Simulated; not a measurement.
# CrCl6: a closer look at a trial structure

This session takes a relaxed cell of CrCl6 and sets out to locate the band edges and the effective masses.

Method: DFT PBE, scalar-relativistic, plane waves, PAW.

3 further runs of the same task are left out: 1 that didn't finish, 2 set aside as unsound or not needed. Runs told in other sessions of the task aren't counted.

**1. Starting point**

The structure is cubic, space group Im-3m (No. 229). The conventional cell has a = 7.910 Å, b = 7.910 Å, c = 7.910 Å, α = 90.00°, β = 90.00°, γ = 90.00°. Cr (site symmetry m-3m) has 6 Cl at 2.23 Å in its first shell of neighbours. Cl (site symmetry 4mm) has 1 Cr at 2.23 Å in its first shell of neighbours.

Coordinates:

```cif
data_structure
_symmetry_space_group_name_H-M 'Im-3m'
_symmetry_Int_Tables_number 229
_cell_length_a 7.9097
_cell_length_b 7.9097
_cell_length_c 7.9097
_cell_angle_alpha 90.000
_cell_angle_beta 90.000
_cell_angle_gamma 90.000
_cell_volume 494.85
loop_
_atom_site_label
_atom_site_type_symbol
_atom_site_symmetry_multiplicity
_atom_site_Wyckoff_symbol
_atom_site_fract_x
_atom_site_fract_y
_atom_site_fract_z
_atom_site_occupancy
Cr1 Cr 2 a 0.00000 0.00000 0.00000 1
Cl1 Cl 12 e 0.28157 0.00000 0.00000 1
```

It is the end of an earlier relaxation with the same method, from a database cell with other species swapped in; it is a trial structure. At a tolerance of 0.02 Å it has space group Im-3m (No. 229); it has 35.35 Å³/atom, an uncorrected energy of -0.46 eV/atom over the elements and, on its mesh, gap 0.20 eV.

**2. Band edges anywhere in the zone**

The input, input.yaml:

```yaml
crystal:
  lattice:
    - [-3.9548303638, 3.9548303638, 3.9548303638]
    - [3.9548303638, -3.9548303638, 3.9548303638]
    - [3.9548303638, 3.9548303638, -3.9548303638]
  atoms:
    - { symbol: Cr, position: [0.0, 0.0, 0.0] }
    - { symbol: Cl, position: [0.0, 0.2815672871, 0.2815672871] }
    - { symbol: Cl, position: [0.0, 0.7184327129, 0.7184327129] }
    - { symbol: Cl, position: [0.2815672871, 0.0, 0.2815672871] }
    - { symbol: Cl, position: [0.7184327129, 0.0, 0.7184327129] }
    - { symbol: Cl, position: [0.2815672871, 0.2815672871, 0.0] }
    - { symbol: Cl, position: [0.7184327129, 0.7184327129, 0.0] }
basis:
  ecutwfc: 420
kpoints:
  mp_grid: { grid: [6, 6, 6] }
  band_path: { path: [VBM, CBM], npoints: 2 }
hamiltonian:
  xc: pbe
scf:
  occupations: { method: gaussian, width: 0.01 }
output:
  forces: false
  stress: false
  eigenvalues: true
checkpoint:
  read: start.run
  write: ck
  compress: false
  write_wavefunctions: false
  write_every: 100000
```

Launch:

```console
$ dft run input.yaml --threads 1 --pin off --max-ram 2560MiB --backend cpu --events-out ev --progress --plain --runs-dir out
```

Output, cut to the lines that bear on the results:

```text
Warning: checkpoint.read: basis.xc_grid differs: saved 2, current 1 (points along each axis for each point of the dense box; where the key is left out runs that use forces, runs that use the stress, dielectric runs by a finite field, finite-displacement phonons, runs of [...]
Warning: RAYON_NUM_THREADS=1 ignored (pool sized by the plan → 1); use --threads N
[...]
Pseudopotentials: kind: paw
Pseudopotential: Cr, paw, valence charge 14, recommended cutoff 420 eV (normal), Cr.paw
Pseudopotential: Cl, paw, valence charge 7, recommended cutoff 420 eV (normal), Cl.paw
Functional definition: PBE
[...]
Crystal: 7 atoms, lattice volume = 247.425 Å³
Basis set: ecut = 420 eV, 4897 PW (Γ)
Bands: 35, of which v1, the nominal top of the filled ones, is band 28 counted from 1 (27 counted from 0)
Symmetry: 48 space group operations
Space group: Im-3m (ITA 229), of the structure as read, at distance tolerance 6.3e-5 Å
k-points: 16 of 216
[...]
SCF iter   1: F=—  HF=-9857.643048 eV  |F-HF|=—  |Δ(HF+E_count)|=         —  Δρ=3.12e-6  dr2=2.75e-8  ethr=7.16e-7  ⟨swp⟩=3.3  Hψ=4051  notcnv=0
[...]
SCF iter   3: F=-9857.642925 eV  HF=-9857.642925 eV  |F-HF|=3.97e-10  |Δ(HF+E_count)|=   2.65e-8  Δρ=7.54e-7  dr2=1.87e-9  ethr=4.91e-11  ⟨swp⟩=1.0  Hψ=1429  notcnv=0
[...]
NSCF: frozen V_eff on 16 k-points
NSCF: frozen V_eff on 16 k-points
NSCF: frozen V_eff on 16 k-points
NSCF: frozen V_eff on 16 k-points
NSCF: frozen V_eff on 2 k-points
NSCF: frozen V_eff on 8 k-points
NSCF: frozen V_eff on 8 k-points
NSCF: frozen V_eff on 11 k-points
NSCF: frozen V_eff on 1 k-points
NSCF: frozen V_eff on 11 k-points
NSCF: frozen V_eff on 1 k-points
NSCF: frozen V_eff on 3 k-points
SCF converged after 3 iterations
Free energy (F): -9857.642925 eV
[...]
E sigma→0 (E₀):  -9857.642925 eV
Fermi energy:    -0.952381 eV
[...]
--- Band table (eV; the first three rows and the last of 16) ---
[...]
```

Run time: 47 s. Hardware: 1 thread of AMD EPYC (Zen 3), shared host; peak memory 0.47 GiB.

start.run is the saved state of the run that this one goes on from.

**3. Eigenvalues a small step from each edge**

Edit input.yaml of step 2 so:

```diff
@@ -17,3 +17,2 @@
   mp_grid: { grid: [6, 6, 6] }
-  band_path: { path: [VBM, CBM], npoints: 2 }
 hamiltonian:
@@ -26,2 +25,35 @@
   eigenvalues: true
+  eigenstates:
+    kpoints:
+      - [0.0, 0.0, 0.0]
+      - [-0.012588616, 0.012588616, 0.012588616]
+      - [0.012588616, -0.012588616, -0.012588616]
+      - [0.012588616, -0.012588616, 0.012588616]
+      - [-0.012588616, 0.012588616, -0.012588616]
+      - [0.012588616, 0.012588616, -0.012588616]
+      - [-0.012588616, -0.012588616, 0.012588616]
+      - [0.0, 0.0, 0.017802992]
+      - [0.0, 0.0, -0.017802992]
+      - [0.0, 0.017802992, 0.0]
+      - [0.0, -0.017802992, 0.0]
+      - [0.017802992, 0.0, 0.0]
+      - [-0.017802992, 0.0, 0.0]
+      - [0.007268041, 0.007268041, 0.007268041]
+      - [-0.007268041, -0.007268041, -0.007268041]
+      - [0.041667, 0.3125, 0.322917]
+      - [0.029078384, 0.325088616, 0.335505616]
+      - [0.054255616, 0.299911384, 0.310328384]
+      - [0.054255616, 0.299911384, 0.335505616]
+      - [0.029078384, 0.325088616, 0.310328384]
+      - [0.054255616, 0.325088616, 0.310328384]
+      - [0.029078384, 0.299911384, 0.335505616]
+      - [0.041667, 0.3125, 0.340719992]
+      - [0.041667, 0.3125, 0.305114008]
+      - [0.041667, 0.330302992, 0.322917]
+      - [0.041667, 0.294697008, 0.322917]
+      - [0.059469992, 0.3125, 0.322917]
+      - [0.023864008, 0.3125, 0.322917]
+      - [0.048935041, 0.319768041, 0.330185041]
+      - [0.034398959, 0.305231959, 0.315648959]
+    e_range: [-1.692442, 1.692442]
 checkpoint:
```

Launch:

```console
$ dft run input.yaml --threads 1 --pin off --max-ram 2560MiB --backend cpu --events-out ev --progress --plain --runs-dir out
```

Output:

```text
Warning: checkpoint.read: basis.xc_grid differs: saved 2, current 1 (points along each axis for each point of the dense box; where the key is left out runs that use forces, runs that use the stress, dielectric runs by a finite field, finite-displacement phonons, runs of phonons.displacement_patterns under a GGA or a meta-GGA, phonons by method: dfpt, dielectric runs by the response, runs on support functions, runs on PAW files under a meta-GGA or a hybrid on one, runs at kind: all_electron or under a hybrid on a GGA, runs under a text's formulas of a gradient, and runs on PAW files that evaluate rPW86 or Becke's exchange or LYP's correlation can take a finer level, which can go by the root key accuracy; a number is taken as typed: the saved number, typed, holds this deck to the state's level, where the deck is accepted there); the SCF iterates at this deck's level from the saved density; a trajectory continued from that state goes on on another energy surface; basis.xc_grid: 2, typed and accepted, keeps it on the saved one
Warning: RAYON_NUM_THREADS=1 ignored (pool sized by the plan → 1); use --threads N
Engine: dft, x86_64-unknown-linux-gnu
[... 4 set-up lines as earlier in the session ...]
  parameter kappa = 0.804
  parameter beta = 0.06672455060314922
  exchange = pbe_x(kappa = kappa, mu = beta*pi^2/3)
  correlation = pbe_c(beta = beta)
Crystal: 7 atoms, lattice volume = 247.425 Å³
Basis set: ecut = 420 eV, 4897 PW (Γ)
Bands: 35, of which v1, the nominal top of the filled ones, is band 28 counted from 1 (27 counted from 0)
[... 2 set-up lines as earlier in the session ...]
k-points: 16 of 216
Non-local potential: Cr, projectors of the file, l = 0: 3, l = 1: 2, l = 2: 3, l = 3: 1
Non-local potential: Cl, projectors of the file, l = 0: 2, l = 1: 2, l = 2: 2
PAW form: soft (Blöchl's): semilocal exchange-correlation on the pseudo side does not see the compensation charge
PAW one-centre angular grid: Cr, 590 points (default); XC on 64 Gauss nodes
PAW one-centre angular grid: Cl, 110 points (default); XC on 64 Gauss nodes
Initial density: read from a saved state, or passed on in memory by an earlier SCF of this step, an earlier step, the calling program or the single point that the run made first
Initial wavefunctions: pseudopotential atomic-orbital guess
Functional: x = pbe(κ = 0.804, μ = 0.2195149727645171), c = pbe(β = 0.06672455060314922)
iter 1 solved again at ethr=7.16e-7 eV; its pass at ethr=3.10e-3 eV (dr2=4.01e-4 eV) is discarded
SCF iter   1: F=—  HF=-9857.643048 eV  |F-HF|=—  |Δ(HF+E_count)|=         —  Δρ=3.12e-6  dr2=2.75e-8  ethr=7.16e-7  ⟨swp⟩=3.3  Hψ=4051  notcnv=0
eigensolver tolerance schedule: the retry pair's looser diagonalisation over-reported the residual by 14596.11 of it (diagonalisation noise at an unbounded share of the residual, at the tolerance the schedule requests for it); recorded, not acted on — ethr = c·dr2/N_el stays at c = 1.0e-1
preconditioner: auto → Resta (q_TF=auto, 2.130 Å⁻¹)  ε∞=5.3  [insulator: Δε(μ)=0.195 eV  Ē_g=7.916 eV  σ=0.010 eV  W_gap=1.00  n_scr=42 (ndim 8)  ℏωp=16.4 eV  f_vac=0.309  D(μ)=0.00/eV (n_scr^D=0)  ε∞_Penn≈5.3]
SCF iter   2: F=—  HF=-9857.642925 eV  |F-HF|=—  |Δ(HF+E_count)|=   1.23e-4  Δρ=1.19e-5  dr2=5.10e-7  ethr=4.91e-11  ⟨swp⟩=6.2  Hψ=1797  notcnv=0
SCF iter   3: F=-9857.642925 eV  HF=-9857.642925 eV  |F-HF|=3.97e-10  |Δ(HF+E_count)|=   2.65e-8  Δρ=7.54e-7  dr2=1.87e-9  ethr=4.91e-11  ⟨swp⟩=1.0  Hψ=1429  notcnv=0
SCF 1 converged in 3 iterations: F = -9857.642925 eV  dr2 = 1.87e-9
NSCF: frozen V_eff on 30 k-points
SCF converged after 3 iterations
Free energy (F): -9857.642925 eV
Harris-Foulkes:  -9857.642925 eV  (|F-HF|=3.97e-10)
Internal energy: -9857.642925 eV  (E = F + TS)
E sigma→0 (E₀):  -9857.642925 eV
Fermi energy:    -0.952381 eV
--- Per-component energies (eV) ---
  E_band       = -697.167281
  E_kinetic    = 1298.010372
  E_local      = -5721.750865  (includes V_loc(G=0)·N_el)
  E_nonlocal   = 243.787383
  E_hartree    = 2297.155888
  E_xc         = -776.041680
  E_vxc        = -901.457497  (∫ρ·V_xc dr)
  E_paw        = -5144.002267  (= ΣΔE_a)
  E_vpaw       = -210.071473  (= ΣTr[D̂ρ^β])
  E_aug_tail   = 0.000872  (compensation charges beyond the density's cutoff)
  E_ewald      = -2054.802627
  E_smearing   = -0.000000  (= −TS)
  E_closure    = -0.000000  (closes the sum)
  Σ components = -9857.642925   (vs F -9857.642925, Δ=0.00e0)
--- Band table (eV; the first three rows and the last of 16) ---
  k-point 0: bands = ["-74.1791", "-45.4417", "-45.4417", "-45.4417", "-15.2555", "-14.3409", "-14.3409", "-14.3409", "-14.3152", "-14.3152", "-5.1644", "-4.6721", "-4.6721", "-4.0707", "-4.0707", "-4.0707", "-3.3574", "-3.3574", "-3.3574", "-2.1264", "-2.1264", "-2.1264", "-1.4437", "-1.4437", "-1.4437", "-1.0497", "-1.0497", "-1.0497", "-0.7479", "-0.7479", "-0.7479", "1.1470", "1.1470", "5.5798", "7.9342"]
  k-point 1: bands = ["-74.1791", "-45.4417", "-45.4417", "-45.4417", "-15.2391", "-14.3837", "-14.3784", "-14.3414", "-14.3002", "-14.2719", "-5.0850", "-4.6514", "-4.6094", "-4.0895", "-4.0783", "-4.0529", "-3.4455", "-3.4437", "-3.3563", "-2.0914", "-2.0607", "-2.0586", "-1.5905", "-1.5181", "-1.4578", "-1.0923", "-1.0752", "-1.0745", "-0.7681", "-0.7585", "-0.7295", "1.2011", "1.3208", "5.8129", "8.0617"]
  k-point 2: bands = ["-74.1791", "-45.4417", "-45.4417", "-45.4417", "-15.2035", "-14.4354", "-14.4222", "-14.3424", "-14.2909", "-14.2320", "-4.9383", "-4.5433", "-4.4422", "-4.1253", "-4.0877", "-4.0163", "-3.6682", "-3.6660", "-3.3547", "-2.0088", "-1.9675", "-1.9118", "-1.8200", "-1.6342", "-1.4835", "-1.1930", "-1.1528", "-1.1256", "-0.8017", "-0.7931", "-0.6941", "1.2979", "1.6526", "6.4073", "7.9123"]
  k-point 15: bands = ["-74.1791", "-45.4417", "-45.4417", "-45.4417", "-15.2136", "-14.3448", "-14.3448", "-14.3448", "-14.3387", "-14.3387", "-5.0472", "-4.7141", "-4.7141", "-4.0144", "-4.0144", "-4.0144", "-3.4355", "-3.4355", "-3.4355", "-1.8130", "-1.8130", "-1.8130", "-1.7327", "-1.7327", "-1.7327", "-1.0987", "-1.0987", "-1.0987", "-0.6992", "-0.6992", "-0.6992", "1.1002", "1.1002", "7.6342", "7.6342"]
```

Wall time 34 s (1 thread of AMD EPYC (Zen 3), shared host); peak memory 0.47 GiB.

The search puts the valence top at k = (0.000, 0.000, 0.000) and the conduction bottom at (0.042, 0.312, 0.323), 0.19 eV apart.

Curvature masses (electron masses; step 0.02 1/Å; n/a where the band is flat or the point is no extremum):

```
 carrier  band      x      y      z  [110]  [101]  [011]  [111]
    hole    28  19.68  19.68  19.68   5.47   5.47   5.47   4.41
    hole    27   3.00   3.00   3.00   4.97   4.97   4.97   4.08
    hole    26   3.00   3.00   3.00   3.00   3.00   3.00   4.08
electron    29   2.94   2.94   2.91   4.04   4.03   2.30   3.58
```

**4. Summary of results**

| quantity | value |
| --- | --- |
| gap over the zone | 0.19 eV, indirect |
| valence top, conduction bottom (fractional k) | (0.000, 0.000, 0.000), (0.042, 0.312, 0.323) |
| hole masses | 3.00 to 19.68 m0 along the directions sampled |
| electron masses | 2.30 to 4.04 m0 along the directions sampled |

**Reading.** Electron masses come out at 2.30 to 4.04 and hole masses at 3.00 to 19.68 m0. These cover the sampled directions only. 

No run allows spin polarisation, though the cell holds Cr.
